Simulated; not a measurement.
# CH₅AlFN: a spread of methods and bases, part 2 of 2

Gaussian basis; the settings change from run to run. Earlier steps stand in the parts before.

### 7 rPW86-PBE/STO-3G


in.yaml reads:

```yaml
crystal:
  periodic: [false, false, false]
  atoms:
    - {symbol: N, position_ang: [-0.145567, 1.174434, -0.849780]}
    - {symbol: C, position_ang: [0.449492, 0.041531, -0.733072]}
    - {symbol: F, position_ang: [1.370181, -1.219917, 1.832129]}
    - {symbol: Al, position_ang: [-0.064868, -1.001830, 0.994327]}
    - {symbol: H, position_ang: [-0.055079, 1.801822, -1.641204]}
    - {symbol: H, position_ang: [-0.758858, 1.453501, -0.080811]}
    - {symbol: H, position_ang: [1.093950, -0.191981, -1.584575]}
    - {symbol: H, position_ang: [-0.811356, -2.326688, 0.503695]}
    - {symbol: H, position_ang: [-0.989294, 0.222928, 1.542192]}
basis:
  gaussian: {orbitals: STO-3G}
hamiltonian: {xc: {name: rPW86-PBE}}
accuracy: high
output: {forces: true}
```

Command:

```sh
dft run in.yaml --threads 2 --pin off --events-out ev --progress --plain --max-ram 4352MiB
```

The program printed, cut to the lines that bear on the results:

```text
Functional definition: rPW86-PBE
  name "rPW86-PBE"
  cite "Murray, Lee & Langreth, J. Chem. Theory Comput. 5, 2754 (2009) doi:10.1021/ct900365q"
  cite "Perdew, Burke & Ernzerhof, Phys. Rev. Lett. 77, 3865 (1996) doi:10.1103/PhysRevLett.77.3865"
  parent pbe
[...]
576 factors; integrals over basis functions are off by at most 2.1e-8 eV
[...]
mean field -11785.02842969 eV, -433.0918066119 hartree, gradient 9.9e-8 eV, S^2 0.000000; 2 other end points of the search recorded, 0 dependent functions left out
[...]
reference -11785.02843870 eV, -433.0918069431 hartree; 20, 20 occupied and 9, 9 virtual orbitals, 576 factors
Total energy: -11785.02843870 eV, -433.0918069431 hartree
Atom 0 at    -0.145567     1.174434    -0.849780 Å, force    -0.472525     1.642230    -0.487347 eV/Å
Atom 1 at     0.449492     0.041531    -0.733072 Å, force     0.925760    -4.379075     1.955082 eV/Å
Atom 2 at     1.370181    -1.219917     1.832129 Å, force    -0.037314     0.007035    -0.084528 eV/Å
Atom 3 at    -0.064868    -1.001830     0.994327 Å, force    -1.108188     0.414190    -0.152652 eV/Å
Atom 4 at    -0.055079     1.801822    -1.641204 Å, force     0.065842     1.708207    -1.695618 eV/Å
Atom 5 at    -0.758858     1.453501    -0.080811 Å, force    -1.426538     0.526681     1.694671 eV/Å
Atom 6 at     1.093950    -0.191981    -1.584575 Å, force     0.696672    -0.054101    -0.965567 eV/Å
Atom 7 at    -0.811356    -2.326688     0.503695 Å, force     0.615176     1.098807     0.295554 eV/Å
Atom 8 at    -0.989294     0.222928     1.542192 Å, force     0.741115    -0.963975    -0.559595 eV/Å
Dipole moment:     0.030859     0.894074    -0.900698 e Å
```

Wall time 4 s (2 threads of Intel Xeon Platinum 8488C, shared host).

Largest force 4.884 eV/Å, dipole 6.10 D.

### 8 SPW92/ANO-RCC-VTZP

This run has charge +1, multiplicity 2, atoms shaken by 0.03 Å, relativity set to scalar, the search for lower states set to off.

in.yaml reads:

```yaml
crystal:
  periodic: [false, false, false]
  atoms:
    - {symbol: N, position_ang: [-0.154098, 1.162403, -0.792207]}
    - {symbol: C, position_ang: [0.480599, 0.065226, -0.747204]}
    - {symbol: F, position_ang: [1.400889, -1.230813, 1.830140]}
    - {symbol: Al, position_ang: [-0.060407, -1.018473, 0.963495]}
    - {symbol: H, position_ang: [-0.066070, 1.791751, -1.649750]}
    - {symbol: H, position_ang: [-0.751898, 1.443227, -0.097652]}
    - {symbol: H, position_ang: [1.090561, -0.155951, -1.594587]}
    - {symbol: H, position_ang: [-0.819740, -2.315924, 0.485471]}
    - {symbol: H, position_ang: [-0.965563, 0.256979, 1.536689]}
basis:
  gaussian: {orbitals: ANO-RCC-VTZP}
total_charge: 1
magnetization: {spin_polarized: true, initial_magnetization: 1}
hamiltonian: {xc: {name: SPW92}, pseudopotentials: {relativity: scalar}}
scf: {lower_state_search: off}
```

Launched as before.

The program printed, cut to the lines that bear on the results:

```text
Functional definition: SPW92
  name "SPW92"
  cite "Dirac, Proc. Camb. Phil. Soc. 26, 376 (1930) doi:10.1017/S0305004100016108"
  cite "Slater, Phys. Rev. 81, 385 (1951) doi:10.1103/PhysRev.81.385"
  cite "Perdew & Wang, Phys. Rev. B 45, 13244 (1992) doi:10.1103/PhysRevB.45.13244"
[...]
1319 factors; their error is unknown
[...]
mean field -11862.50522936 eV, -435.9390264843 hartree, gradient 2.4e-6 eV, S^2 0.754957; 0 other end points of the search recorded, 0 dependent functions left out
reference -11862.50528473 eV, -435.9390285191 hartree; 20, 19 occupied and 174, 175 virtual orbitals, 1319 factors
Total energy: -11862.50528473 eV, -435.9390285191 hartree
Relativity: scalar
Checks for a lower state left out: stability, starts, cluster_reference, orbital_swaps, neighbouring_geometries, increment
```

It took 4.4 s on 2 threads of Intel Xeon Platinum 8488C, shared host.

⟨S²⟩ 0.755.

### 9 B97/6-31G

This run has unrestricted orbitals, atoms shaken by 0.08 Å, the search for lower states set to light.

in.yaml reads:

```yaml
crystal:
  periodic: [false, false, false]
  atoms:
    - {symbol: N, position_ang: [-0.114834, 1.185774, -0.755092]}
    - {symbol: C, position_ang: [0.404109, 0.101615, -0.804136]}
    - {symbol: F, position_ang: [1.287833, -1.120088, 1.887984]}
    - {symbol: Al, position_ang: [-0.154690, -0.956092, 1.026893]}
    - {symbol: H, position_ang: [0.049016, 1.803422, -1.604869]}
    - {symbol: H, position_ang: [-0.578180, 1.604769, -0.036029]}
    - {symbol: H, position_ang: [1.137846, -0.240361, -1.624495]}
    - {symbol: H, position_ang: [-0.681960, -2.337229, 0.598366]}
    - {symbol: H, position_ang: [-0.908126, 0.247532, 1.393318]}
basis:
  gaussian: {orbitals: 6-31G}
magnetization: {spin_polarized: true, initial_magnetization: 0}
hamiltonian: {xc: {name: B97}}
scf: {lower_state_search: light}
output: {forces: true}
```

Same command.

The program printed, cut to the lines that bear on the results:

```text
Functional definition: B97
  name "B97"
  cite "Becke, J. Chem. Phys. 107, 8554 (1997) doi:10.1063/1.475007"
[...]
      + integral(e_c_pw_opposite_spin*poly(b97_u_opposite, cos0, cos1, cos2))
635 factors; integrals over basis functions are off by at most 2.4e-4 eV
[...]
mean field -11916.67248241 eV, -437.9296363180 hartree, gradient 1.1e-5 eV, S^2 0.000000; 0 other end points of the search recorded, 0 dependent functions left out
[...]
reference -11916.67251247 eV, -437.9296374226 hartree; 20, 20 occupied and 30, 30 virtual orbitals, 635 factors
Total energy: -11916.67251247 eV, -437.9296374226 hartree
Atom 0 at    -0.114834     1.185774    -0.755092 Å, force     0.110469     7.267422    -6.475662 eV/Å
Atom 1 at     0.404109     0.101615    -0.804136 Å, force     4.045075    -9.193307     1.427991 eV/Å
Atom 2 at     1.287833    -1.120088     1.887984 Å, force     1.375347    -0.111659     0.909204 eV/Å
Atom 3 at    -0.154690    -0.956092     1.026893 Å, force     1.258586    -1.043878    -1.604606 eV/Å
Atom 4 at     0.049016     1.803422    -1.604869 Å, force    -0.630063     0.203422     1.341724 eV/Å
Atom 5 at    -0.578180     1.604769    -0.036029 Å, force    -2.131094     0.831574     2.980884 eV/Å
Atom 6 at     1.137846    -0.240361    -1.624495 Å, force    -1.546917     0.964785     0.761328 eV/Å
Atom 7 at    -0.681960    -2.337229     0.598366 Å, force    -0.737203    -0.917983    -0.297807 eV/Å
Atom 8 at    -0.908126     0.247532     1.393318 Å, force    -1.744201     1.999624     0.956945 eV/Å
Dipole moment:    -0.235846     1.127477    -1.248953 e Å
```

Run time: 3.8 s. Hardware: 2 threads of Intel Xeon Platinum 8488C, shared host.

Largest force 10.145 eV/Å, dipole 8.16 D, ⟨S²⟩ 0.000.

### 10 PBE0/def2-SVPD

Set apart from the defaults: charge +1, multiplicity 2, D4 dispersion.

in.yaml reads:

```yaml
crystal:
  periodic: [false, false, false]
  atoms:
    - {symbol: N, position_ang: [-0.145567, 1.174434, -0.849780]}
    - {symbol: C, position_ang: [0.449492, 0.041531, -0.733072]}
    - {symbol: F, position_ang: [1.370181, -1.219917, 1.832129]}
    - {symbol: Al, position_ang: [-0.064868, -1.001830, 0.994327]}
    - {symbol: H, position_ang: [-0.055079, 1.801822, -1.641204]}
    - {symbol: H, position_ang: [-0.758858, 1.453501, -0.080811]}
    - {symbol: H, position_ang: [1.093950, -0.191981, -1.584575]}
    - {symbol: H, position_ang: [-0.811356, -2.326688, 0.503695]}
    - {symbol: H, position_ang: [-0.989294, 0.222928, 1.542192]}
basis:
  gaussian: {orbitals: def2-SVPD}
total_charge: 1
magnetization: {spin_polarized: true, initial_magnetization: 1}
hamiltonian: {xc: {name: PBE0}, dispersion: d4}
output: {forces: true}
```

Same command.

The program printed, cut to the lines that bear on the results:

```text
Functional definition: PBE0
  name "PBE0"
  cite "Adamo & Barone, J. Chem. Phys. 110, 6158 (1999) doi:10.1063/1.478522"
  cite "Perdew, Burke & Ernzerhof, Phys. Rev. Lett. 77, 3865 (1996) doi:10.1103/PhysRevLett.77.3865"
  parent pbe
[...]
1094 factors; their error is unknown
[...]
mean field -11898.79864265 eV, -437.2727848220 hartree, gradient 4.2e-5 eV, S^2 0.766767; 2 other end points of the search recorded, 0 dependent functions left out
[...]
reference -11898.79868051 eV, -437.2727862135 hartree; 20, 19 occupied and 107, 108 virtual orbitals, 1094 factors
Total energy: -11898.89584569 eV, -437.2763569678 hartree
Atom 0 at    -0.145567     1.174434    -0.849780 Å, force    -0.060831    -0.416646     0.532393 eV/Å
Atom 1 at     0.449492     0.041531    -0.733072 Å, force    -0.245664    -0.092445    -0.026083 eV/Å
Atom 2 at     1.370181    -1.219917     1.832129 Å, force    -0.451340    -0.108427     0.019760 eV/Å
Atom 3 at    -0.064868    -1.001830     0.994327 Å, force     2.422613     0.825355    -0.489330 eV/Å
Atom 4 at    -0.055079     1.801822    -1.641204 Å, force     0.065301     0.304561    -0.160332 eV/Å
Atom 5 at    -0.758858     1.453501    -0.080811 Å, force    -0.159525     0.495714    -0.329568 eV/Å
Atom 6 at     1.093950    -0.191981    -1.584575 Å, force     0.195058    -0.198261    -0.062952 eV/Å
Atom 7 at    -0.811356    -2.326688     0.503695 Å, force    -0.928346    -0.813554     0.013921 eV/Å
Atom 8 at    -0.989294     0.222928     1.542192 Å, force    -0.837266     0.003703     0.502191 eV/Å
Dipole moment:    -0.835265     0.563992    -0.874700 e Å
```

It took 4.8 s on 2 threads of Intel Xeon Platinum 8488C, shared host.

Largest force 2.606 eV/Å, ⟨S²⟩ 0.767.

### 11 The runs in one table

```
                level  charge  multiplicity               geometry  functions  energy (eV)   time
       wB97/def2-SVPD       1             2                relaxed        127   -11906.239   13 s
   BHLYP/ANO-RCC-VTZP       0             1                 scaled        194   -11939.035  4.4 s
B2GP-PLYP/aug-cc-pVDZ       0             3  relaxed, point charge        141   -11911.065   36 s
       PBE/cc-pVTZ-DK       0             1                 shaken        194   -11929.093  2.6 s
      BLYP/cc-pVTZ-DK       0             1                 scaled        194   -11938.114  2.5 s
     rPW86-PBE/STO-3G       0             1                relaxed         29   -11785.028    4 s
   SPW92/ANO-RCC-VTZP       1             2                 shaken        194   -11862.505  4.4 s
            B97/6-31G       0             1                 shaken         50   -11916.673  3.8 s
       PBE0/def2-SVPD       1             2                relaxed        127   -11898.896  4.8 s
```

### 12 What came out

The summary covers parts 1 to 2.

| quantity | value |
| --- | --- |
| runs | 9 |
| quickest | BLYP/cc-pVTZ-DK, 2.5 s |
| slowest | B2GP-PLYP/aug-cc-pVDZ, 36 s |

**Reading.** The runs differ in state or geometry as well as level, so their energies can't be set against each other. B2GP-PLYP/aug-cc-pVDZ took 14 times as long as BLYP/cc-pVTZ-DK. The jobs differ in tasks and options as well as level. At the PBE0-D4/def2-TZVP geometry and in the same state, runs without warnings or point charges leave forces up to 4.88 eV/Å (rPW86-PBE/STO-3G), against 15.0 eV/Å where the atoms were moved.
